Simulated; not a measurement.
# NaRu: one candidate of a structure search, part 2 of 2

Where does this trial cell of NaRu go when cell and atoms are let free?

DFT PBE, scalar-relativistic, plane waves, PAW. The steps go on from the part before.

### Step 5. Full relaxation

The end of the coarse run is made exact in the group found at a tolerance of 0.06 Å and reduced to its primitive cell.

The input, input.yaml:

```yaml
crystal:
  lattice:
    - [1.3737992002, -2.3075698938, 0.0]
    - [1.3737992002, 2.3075698938, 0.0]
    - [0.0, 0.0, 5.2440993784]
  atoms:
    - { symbol: Na, position: [0.0, 0.0, 0.0] }
    - { symbol: Ru, position: [0.5, 0.5, 0.5], spin: 0.66 }
basis:
  ecutwfc: 420
kpoints:
  mp_grid: { grid: [24, 24, 10] }
hamiltonian:
  xc: pbe
scf:
  occupations: { method: gaussian, width: 0.1 }
output:
  forces: true
  stress: true
  eigenvalues: true
  populations: true
  write_density: true
  write_potential: true
  elf: true
  volumetric_format: npy
magnetization:
  spin_polarized: true
relax:
  adjacent_minimum: "off"
  f_tol: 0.01
  max_steps: 80
  cell: { stress_tol: 0.05 }
```

Started as:

```bash
dft run input.yaml --threads 1 --pin off --max-ram 2560MiB --backend cpu --events-out ev --progress --plain --runs-dir out
```

What it wrote:

```text
Warning: RAYON_NUM_THREADS=1 ignored (pool sized by the plan → 1); use --threads N
Engine: dft, aarch64-unknown-linux-gnu
Pseudopotentials: kind: paw
Pseudopotential: Na, paw, valence charge 9, recommended cutoff 420 eV (normal), Na.paw
Pseudopotential: Ru, paw, valence charge 16, recommended cutoff 420 eV (normal), Ru.paw
Functional definition: PBE
  parameter kappa = 0.804
  parameter beta = 0.06672455060314922
  exchange = pbe_x(kappa = kappa, mu = beta*pi^2/3)
  correlation = pbe_c(beta = beta)
Crystal: 2 atoms, lattice volume = 33.249 Å³
Basis set: ecut = 420 eV, 651 PW (Γ), exchange–correlation on 36×36×72 points (8 copies of the dense FFT grid, shifted against one another)
Bands: 17, of which v1, the nominal top of the filled ones, is band 13 counted from 1 (12 counted from 0)
Symmetry: 8 space group operations
Space group: Cmmm (ITA 65), of the structure as read, at distance tolerance 3.2e-5 Å
Magnetic group: BNS 65.481 (UNI 579), of the structure as read, at distance tolerance 3.2e-5 Å
k-points: 942 of 5760
Non-local potential: Na, projectors of the file, l = 0: 3, l = 1: 2, l = 2: 1
Non-local potential: Ru, projectors of the file, l = 0: 3, l = 1: 2, l = 2: 2, l = 3: 1
PAW form: soft (Blöchl's): semilocal exchange-correlation on the pseudo side does not see the compensation charge
PAW one-centre angular grid: Na, 110 points (default); XC on 64 Gauss nodes
PAW one-centre angular grid: Ru, 590 points (default); XC on 64 Gauss nodes
Initial density: superposition of atomic densities (chi_scale 0.1, normalization cell, long waves kept (reshape's long-wave potential 0.02 eV rms))
Starting moments: Σ|m| = 0.66 μB on 1 of 2 sites
Initial wavefunctions: pseudopotential atomic-orbital guess
Functional: x = pbe(κ = 0.804, μ = 0.2195149727645171), c = pbe(β = 0.06672455060314922)
SCF iter   1: F=—  HF=-7366.981329 eV  |F-HF|=—  |Δ(HF+E_count)|=         —  Δρ=8.31e-2 (↑8.31e-2 ↓7.58e-2)  dr2=1.65e1  dr2_m=1.56e-2  M=0.501 μB ∫|m|=0.508 μB  β_m=0.30  ethr=3.10e-3  ⟨swp⟩=4.9  Hψ=145079  notcnv=0
Mixer restart at iter 1: flushing history
preconditioner: auto → none  [metal: Δε(μ)=0.001 eV  Ē_g=6.421 eV  σ=0.100 eV  W_gap=0.00  n_scr=4 (ndim 8)  ℏωp=19.3 eV  f_vac=0.000  D(μ)=2.00/eV (n_scr^D=22)  sad-step TF]
SCF iter   2: F=—  HF=-7365.081229 eV  |F-HF|=—  |Δ(HF+E_count)|=    1.90e0  Δρ=5.01e-2 (↑5.01e-2 ↓4.67e-2)  dr2=7.14e0  dr2_m=1.02e-2  M=0.486 μB ∫|m|=0.499 μB  β_m=0.53  ethr=3.10e-3  ⟨swp⟩=2.3  Hψ=74552  notcnv=0  defer=317
SCF iter   3: F=—  HF=-7363.483610 eV  |F-HF|=—  |Δ(HF+E_count)|=    1.60e0  Δρ=1.51e-2 (↑1.35e-2 ↓1.51e-2)  dr2=2.82e-1  dr2_m=1.53e-3  M=0.411 μB ∫|m|=0.460 μB  β_m=0.54  ethr=3.10e-3  ⟨swp⟩=3.7  Hψ=79144  notcnv=0  defer=298
SCF iter   4: F=—  HF=-7363.640348 eV  |F-HF|=—  |Δ(HF+E_count)|=         —  Δρ=9.69e-3 (↑5.24e-3 ↓9.69e-3)  dr2=4.83e-2  dr2_m=1.19e-2  M=0.276 μB ∫|m|=0.314 μB  β_m=0.54  ethr=1.13e-3  ⟨swp⟩=3.0  Hψ=75432  notcnv=0  defer=333
Mixer restart at iter 4: flushing history
SCF iter   5: F=—  HF=-7363.679944 eV  |F-HF|=—  |Δ(HF+E_count)|=   3.96e-2  Δρ=6.42e-3 (↑6.42e-3 ↓2.40e-3)  dr2=1.56e-2  dr2_m=5.02e-3  M=0.250 μB ∫|m|=0.285 μB  β_m=0.50  ethr=1.93e-4  ⟨swp⟩=2.1  Hψ=49860  notcnv=0  defer=333
SCF iter   6: F=—  HF=-7363.677107 eV  |F-HF|=—  |Δ(HF+E_count)|=   2.84e-3  Δρ=4.32e-3 (↑2.17e-3 ↓4.32e-3)  dr2=5.92e-3  dr2_m=2.72e-3  M=0.238 μB ∫|m|=0.270 μB  β_m=0.57  ethr=6.23e-5  ⟨swp⟩=2.0  Hψ=52031  notcnv=0  defer=319
SCF iter   7: F=—  HF=-7363.681512 eV  |F-HF|=—  |Δ(HF+E_count)|=   4.41e-3  Δρ=2.37e-3 (↑2.12e-3 ↓2.37e-3)  dr2=6.75e-4  dr2_m=1.47e-3  M=0.205 μB ∫|m|=0.234 μB  β_m=0.70  ethr=2.37e-5  ⟨swp⟩=2.3  Hψ=48493  notcnv=0  defer=279
SCF iter   8: F=—  HF=-7363.682771 eV  |F-HF|=—  |Δ(HF+E_count)|=   1.26e-3  Δρ=1.65e-3 (↑1.65e-3 ↓1.28e-3)  dr2=2.84e-4  dr2_m=6.37e-4  M=0.156 μB ∫|m|=0.178 μB  β_m=0.36  ethr=2.70e-6  ⟨swp⟩=2.1  Hψ=55139  notcnv=0  defer=274
SCF iter   9: F=—  HF=-7363.682814 eV  |F-HF|=—  |Δ(HF+E_count)|=   4.37e-5  Δρ=1.25e-3 (↑1.25e-3 ↓8.69e-4)  dr2=2.52e-4  dr2_m=3.19e-4  M=0.107 μB ∫|m|=0.122 μB  β_m=0.25  ethr=1.14e-6  ⟨swp⟩=2.0  Hψ=55671  notcnv=0  defer=254
SCF iter  10: F=—  HF=-7363.682823 eV  |F-HF|=—  |Δ(HF+E_count)|=   8.96e-6  Δρ=4.41e-4 (↑4.40e-4 ↓4.41e-4)  dr2=2.91e-5  dr2_m=4.94e-5  M=0.041 μB ∫|m|=0.048 μB  β_m=0.53  ethr=1.01e-6  ⟨swp⟩=2.0  Hψ=56730  notcnv=0  defer=253
SCF iter  11: F=—  HF=-7363.683228 eV  |F-HF|=—  |Δ(HF+E_count)|=   4.05e-4  Δρ=5.81e-4 (↑5.81e-4 ↓5.07e-4)  dr2=8.28e-6  dr2_m=8.22e-5  M=-0.035 μB ∫|m|=0.040 μB  β_m=0.77  ethr=1.16e-7  ⟨swp⟩=3.1  Hψ=80564  notcnv=0  defer=244
SCF iter  12: F=—  HF=-7363.683264 eV  |F-HF|=—  |Δ(HF+E_count)|=   3.60e-5  Δρ=8.61e-5 (↑8.61e-5 ↓7.57e-5)  dr2=2.58e-7  dr2_m=1.88e-6  M=-0.004 μB ∫|m|=0.005 μB  β_m=0.87  ethr=3.31e-8  ⟨swp⟩=3.1  Hψ=73113  notcnv=0  defer=241
SCF iter  13: F=—  HF=-7363.683266 eV  |F-HF|=—  |Δ(HF+E_count)|=   1.19e-6  Δρ=3.59e-5 (↑3.59e-5 ↓1.21e-5)  dr2=1.35e-7  dr2_m=1.39e-7  M=-0.001 μB ∫|m|=0.001 μB  β_m=0.90  ethr=1.03e-9  ⟨swp⟩=2.1  Hψ=58125  notcnv=0  defer=241
SCF iter  14: F=—  HF=-7363.683266 eV  |F-HF|=—  |Δ(HF+E_count)|=   9.23e-8  Δρ=1.78e-5 (↑1.78e-5 ↓1.30e-5)  dr2=9.83e-9  dr2_m=6.45e-8  M=-0.001 μB ∫|m|=0.001 μB  β_m=0.82  ethr=5.40e-10  ⟨swp⟩=2.0  Hψ=53145  notcnv=0  defer=241
SCF iter  15: F=—  HF=-7363.683266 eV  |F-HF|=—  |Δ(HF+E_count)|=   2.37e-8  Δρ=4.46e-6 (↑4.46e-6 ↓3.28e-6)  dr2=7.48e-10  dr2_m=3.88e-9  M=-0.000 μB ∫|m|=0.000 μB  β_m=0.90  ethr=3.93e-11  ⟨swp⟩=2.1  Hψ=57279  notcnv=0  defer=241
SCF iter  16: F=—  HF=-7363.683266 eV  |F-HF|=—  |Δ(HF+E_count)|=   2.08e-9  Δρ=7.28e-7 (↑7.28e-7 ↓2.01e-7)  dr2=2.53e-10  dr2_m=3.42e-11  M=-0.000 μB ∫|m|=0.000 μB  β_m=0.85  ethr=2.99e-12  ⟨swp⟩=3.0  Hψ=64923  notcnv=0  defer=241
SCF iter  17: F=-7363.683266 eV  HF=-7363.683266 eV  |F-HF|=1.82e-12  |Δ(HF+E_count)|=  4.37e-11  Δρ=8.62e-8 (↑8.20e-8 ↓8.62e-8)  dr2=7.26e-12  dr2_m=2.51e-13  M=0.000 μB ∫|m|=0.000 μB  ethr=1.01e-12  ⟨swp⟩=4.7  Hψ=166021  notcnv=0
the search or the solves at the SCF's close seem to have found levels that the self-consistency loop had missed (the run counts 2). By its estimate they hold under 1e-12 electrons; where the run keeps them, the occupations were computed again with them
WARN: the starting moments were not kept: the SCF closed with an absolute magnetisation of 1.2e-6 μB, where they sum to 0.66 μB in size (1 site). That is at most 0.1 of that sum. Measured as dr2_m measures the in/out step, that magnetisation stands 6.8e-13 eV from none, at or under the dr2_threshold of 1.0e-7 eV: it is no larger than a step whose dr2_m would equal this threshold. The system may hold no moment; this SCF shows only that its start led to no more than that. To try another start: raise the starting moments (crystal.atoms[].spin, magnetization.per_species, magnetization.initial_magnetization, or on a non-collinear deck that types none of these the spinor_matrix: blocks that start its atoms; where the total moment is fixed, keep their sum and leave initial_magnetization as it is; typed ones take the place of any that the run laid by itself, positive ones on a crystal's lanthanoids without a Hubbard term where scf.initial_density.shell_occupations: [] is typed) or, if the notice of its spin-set hold's release reads "site moments contracting" or "site moments show no strong build", lengthen the hold (scf.mixing.spin_hold: { on: { confirm: 4 } }). Each may lead to a state that holds a moment. A second SCF, from the converged charge density, with the starting moments and any scf.initial_density.shell_occupations laid on it anew, would have followed, and was not run: the deck does not ask for one (magnetization.retry_lost_moments is false, the default). To let it run, set magnetization.retry_lost_moments: true and run the deck again, where that key's refused combinations let it; where memory then withholds it, that run's warning says so.
SCF 1 converged in 17 iterations: F = -7363.683266 eV  dr2 = 7.26e-12
relax step   1: F+E_penalty+E_count = -7363.68326565 eV  Δ(F+E_penalty+E_count) = +0.000e0 eV  max|allowed force component| = 3.637e-28 eV/Å  Δτ_max = 0.0000 Å  P = -0.215 GPa  Ω = 33.249 Å³  (17 SCF iters, accepted)
[... 20 lines left out ...]
relax step   2: F+E_penalty+E_count = -7363.69023268 eV  Δ(F+E_penalty+E_count) = -6.967e-3 eV  max|allowed force component| = 4.930e-32 eV/Å  Δτ_max = 0.0000 Å  P = -0.094 GPa  Ω = 33.224 Å³  energy of the carried Pulay correction = +1.425e-5 eV  (9 SCF iters, dr2 threshold 2.00e-7 eV, accepted)
[... 16 lines left out ...]
relax step   3: F+E_penalty+E_count = -7363.69199993 eV  Δ(F+E_penalty+E_count) = -1.767e-3 eV  max|allowed force component| = 2.519e-29 eV/Å  Δτ_max = 0.0000 Å  P = -0.072 GPa  Ω = 33.137 Å³  energy of the carried Pulay correction = +3.115e-5 eV  (9 SCF iters, dr2 threshold 2.00e-7 eV, accepted)
[... 16 lines left out ...]
relax step   4: F+E_penalty+E_count = -7363.69271769 eV  Δ(F+E_penalty+E_count) = -7.178e-4 eV  max|allowed force component| = 3.787e-29 eV/Å  Δτ_max = 0.0000 Å  P = +0.115 GPa  Ω = 33.122 Å³  energy of the carried Pulay correction = +3.726e-5 eV  (8 SCF iters, dr2 threshold 2.00e-7 eV, accepted)
[... 13 lines left out ...]
relax step   5: F+E_penalty+E_count = -7363.69274388 eV  Δ(F+E_penalty+E_count) = -2.619e-5 eV  max|allowed force component| = 6.163e-33 eV/Å  Δτ_max = 0.0000 Å  P = -0.038 GPa  Ω = 33.167 Å³  energy of the carried Pulay correction = +2.743e-5 eV  (7 SCF iters, dr2 threshold 1.92e-7 eV, accepted)
[... 13 lines left out ...]
relax step   6: F+E_penalty+E_count = -7363.69274802 eV  Δ(F+E_penalty+E_count) = -4.134e-6 eV  max|allowed force component| = 3.149e-30 eV/Å  Δτ_max = 0.0000 Å  P = +0.001 GPa  Ω = 33.155 Å³  energy of the carried Pulay correction = +2.996e-5 eV  (7 SCF iters, dr2 threshold 7.01e-9 eV, accepted)
[... 13 lines left out ...]
relax step   7: F+E_penalty+E_count = -7363.69268167 eV  Δ(F+E_penalty+E_count) = +6.635e-5 eV  max|allowed force component| = 3.162e-30 eV/Å  Δτ_max = 0.0000 Å  P = +0.003 GPa  Ω = 33.155 Å³  stress off target by 1.12e-2 GPa  SCF on the basis re-selected at this cell (its energy is not comparable with the rows above)  (9 SCF iters)
basis re-selected at this cell: Δ(F+E_penalty+E_count) = +6.635e-5 eV, ΔP = +0.003 GPa vs the last step (what re-selecting the basis moved, of the pressure what is left beyond the Pulay correction that the steps carried, after the strain that the cell walked since its last selection, with what the two solves' SCF thresholds leave and, on support functions, any second-order correction that the steps lacked; it is no measure of the basis error at this ecutwfc). This SCF's stress stands 1.12e-2 GPa from its target on what of the cell is left free (relax.cell.stress_tol is 5.00e-2 GPa) and its largest allowed force component is 3.16e-30 eV/Å (relax.f_tol is 1.00e-2 eV/Å): within both
SCF converged after 9 iterations
Magnetization: 0.0000 μB (12.5000 up, 12.5000 down)
Absolute magnetization: 0.0000 μB (∫|ρ↑−ρ↓|, with the PAW one-centre terms)
Spin contamination: 0.0000 ħ² per cell (⟨S²⟩ above its minimum at these occupations)
Per-site moments (μB) at R_I (Å): [(-4.044002736073093e-9, 1.0959628731031879), (1.389212634640563e-7, 1.0959628731031879)]
Free energy (F): -7363.692682 eV
Harris-Foulkes:  -7363.692682 eV  (|F-HF|=5.46e-12)
Internal energy: -7363.684600 eV  (E = F + TS)
E sigma→0 (E₀):  -7363.688641 eV
Entropy (-TS):   -0.008082 eV (-4.041 meV/atom)
Fermi energy:    12.200168 eV
--- Per-component energies (eV) ---
  E_band       = -364.360032
  E_kinetic    = 634.156876
  E_local      = -2939.676371  (includes V_loc(G=0)·N_el)
  E_nonlocal   = 460.207528
  E_hartree    = 1015.459599
  E_xc         = -228.575073
  E_vxc        = -287.960003  (∫ρ·V_xc dr)
  E_paw        = -3724.272751  (= ΣΔE_a)
  E_vpaw       = -262.007127  (= ΣTr[D̂ρ^β])
  E_aug_tail   = -0.000235  (compensation charges beyond the density's cutoff)
  E_ewald      = -2580.984172
  E_smearing   = -0.008082  (= −TS)
  E_closure    = 0.000000  (closes the sum)
  Σ components = -7363.692682   (vs F -7363.692682, Δ=0.00e0)
--- Forces (eV/Å), atoms counted from 1 ---
  atom   1  Na    -0.00000000    -0.00000000     0.00000000
  atom   2  Ru     0.00000000    -0.00000000     0.00000000
  max |Σ_I F_I| component: 6.30e-30 eV/Å
--- Stress (GPa, compression-positive) ---
       -0.002315       0.000000       0.000000
        0.000000       0.011156       0.000000
        0.000000       0.000000       0.001547
  P = ⅓ Tr σ = 0.0035 GPa (0.035 kbar)
--- Band table (eV; the first three rows and the last of 1884) ---
  k-point 0 ↑: bands = ["-60.1430", "-40.4408", "-29.9836", "-29.7788", "-29.7685", "-12.2483", "-12.1820", "-12.1518", "6.3938", "8.6030", "10.0275", "11.3395", "12.3649", "12.9004", "13.1543", "15.7845", "27.5716"]
  k-point 1 ↑: bands = ["-60.1430", "-40.4408", "-29.9836", "-29.7788", "-29.7685", "-12.2489", "-12.1820", "-12.1518", "6.4349", "8.6212", "10.0276", "11.3388", "12.0729", "12.9011", "13.1539", "16.1371", "27.0362"]
  k-point 2 ↑: bands = ["-60.1430", "-40.4408", "-29.9834", "-29.7788", "-29.7685", "-12.2505", "-12.1821", "-12.1518", "6.5477", "8.6819", "10.0279", "11.3192", "11.4522", "12.9030", "13.1527", "16.9477", "25.9933"]
  k-point 941 ↓: bands = ["-60.0111", "-40.3507", "-30.5930", "-30.0235", "-29.8548", "-12.7035", "-12.3301", "-12.1398", "7.7991", "8.9472", "11.9127", "11.9128", "14.6969", "14.9541", "16.6405", "17.7788", "20.9646"]
--- Relaxed structure (6 steps of the walk, 6 accepted, 1 SCFs on fresh bases) ---
  F+E_penalty+E_count = -7363.69268167 eV   max|allowed force component| = 3.162e-30 eV/Å   (the final SCF, on the basis selected at the relaxed cell)
  cell:  # Å, volume = 33.1545 Å³
    - [1.4051310523961784, -2.254909405126371, 5.273790208849979e-33]
    - [1.4051310523961784, 2.254909405126371, -4.677242845738687e-33]
    - [1.3545138016694852e-33, -1.130717782291563e-32, 5.231988881997753]
  atoms:
    - { symbol: Na, position: [-1.1056395870207228e-33, -1.1056395870207228e-33, 3.3282626551471926e-35] }
    - { symbol: Ru, position: [0.5, 0.5, 0.5] }
--- Löwdin populations: 2 sites ---
  site symbol       q [e]    m [muB]
     0     Na      8.5281    -0.0000
     1     Ru     16.3383     0.0000
  spilling = 0.005344 (of n_electrons = 25.000000)
```

Run time: 7.7 min. Hardware: 1 thread of Arm Neoverse V2, shared host; peak memory 1 GiB.

Relaxation path:

```
step  energy from step 1 (eV/cell)  largest force component (eV/Å)  pressure (GPa)  volume (Å³)
   1                        0.0000                          0.0000           -0.22        33.25
   2                       -0.0070                          0.0000           -0.09        33.22
   3                       -0.0087                          0.0000           -0.07        33.14
   4                       -0.0095                          0.0000            0.11        33.12
   5                       -0.0095                          0.0000           -0.04        33.17
   6                       -0.0095                          0.0000            0.00        33.15
   7                       -0.0094                          0.0000            0.00        33.15
```

Step 1 is the start. Step 7 repeats the geometry before it on a plane-wave basis chosen anew for that cell, so its energy need not be comparable with the rows above.

Lengths and angles in the start's conventional setting:

|  | before | after | change |
| --- | --- | --- | --- |
| a (Å) | 2.748 | 2.810 | +2.3 % |
| b (Å) | 4.615 | 4.510 | -2.3 % |
| c (Å) | 5.244 | 5.232 | -0.2 % |
| volume (Å³/atom) | 16.62 | 16.58 | -0.3 % |
| shortest distance (Å) | 2.686 | 2.657 | -1.1 % |
| space group (0.01 Å) | Cmmm | Cmmm | same |

The run keeps the 8 symmetry operations of the start, so it could not have lowered the symmetry.

Site by site:

```
atom  Löwdin electrons
 Na1              8.53
 Ru2             16.34
```

The maps below are laid out on this run's own conventional cell (a, b, c = 2.810, 4.510, 5.232 Å).

Density in a lattice plane of the grid's cell (edges 2.81 and 5.23 Å, at 0.000 of the third edge), which holds Na and Ru.

Ten even steps from ' ' (0.05 e/Å³) to '@' (20.77 e/Å³):
```
##++..              ..++
::..                  ..
                        
                        
                        
                        
            ..          
        ..::--::..      
      ..::======::..    
      ..--======--..    
      ..::======::..    
        ..::--::..      
            ..          
                        
                        
                        
                        
::..                  ..
##++..              ..++
@@##--              --##
```
Columns run along the first of these edges and rows up along the second, over one cell in 12 and 20 even steps from the bottom left corner. Atoms in the plane (fractional): Na at (0.00, 0.00), Ru at (0.50, 0.50).

ELF in the same plane.

Values, 12 rows by 6 columns:
```
0.54 0.51 0.06 0.14 0.06 0.51
0.15 0.06 0.17 0.44 0.17 0.06
0.16 0.22 0.36 0.44 0.36 0.22
0.31 0.23 0.37 0.57 0.37 0.23
0.31 0.25 0.61 0.64 0.61 0.25
0.31 0.35 0.65 0.15 0.65 0.35
0.31 0.25 0.61 0.64 0.61 0.25
0.31 0.23 0.37 0.57 0.37 0.23
0.16 0.22 0.36 0.44 0.36 0.22
0.15 0.06 0.17 0.44 0.17 0.06
0.54 0.51 0.06 0.14 0.06 0.51
0.15 0.57 0.13 0.05 0.13 0.57
```
Columns run along the first of these edges and rows up along the second, over one cell in 6 and 12 even steps from the bottom left corner. Atoms in the plane (fractional): Na at (0.00, 0.00), Ru at (0.50, 0.50).

Both are smooth fields of the valence electrons: close to the nuclei they are not physical.

Outside the cores ELF peaks at 0.48 beside Ru, off the lines to its neighbours, 1.5 Å from Ru.

### Step 6. What came out

The summary covers parts 1 to 2. Changes of volume or cell count from the first structure of part 1.

| quantity | value |
| --- | --- |
| symmetry at the end (tolerance 0.05 Å) | space group Cmmm (No. 65) |
| conventional cell | a = 2.810 Å, b = 4.510 Å, c = 5.232 Å, α = 90.00°, β = 90.00°, γ = 90.00° |
| volume | 16.58 Å³/atom |
| energy over the elements | +0.71 eV/atom |
| gap on the mesh | none (metal) |

What this shows: The symmetry goes from space group P2 (No. 3) to space group Cmmm (No. 65), and the volume per atom shrinks by 0.8 % from the first guess. With a positive formation energy it can't be a ground state. No finished test with a distortion of lower symmetry is shown, so the end may be a saddle point. Other magnetic orders were not searched.
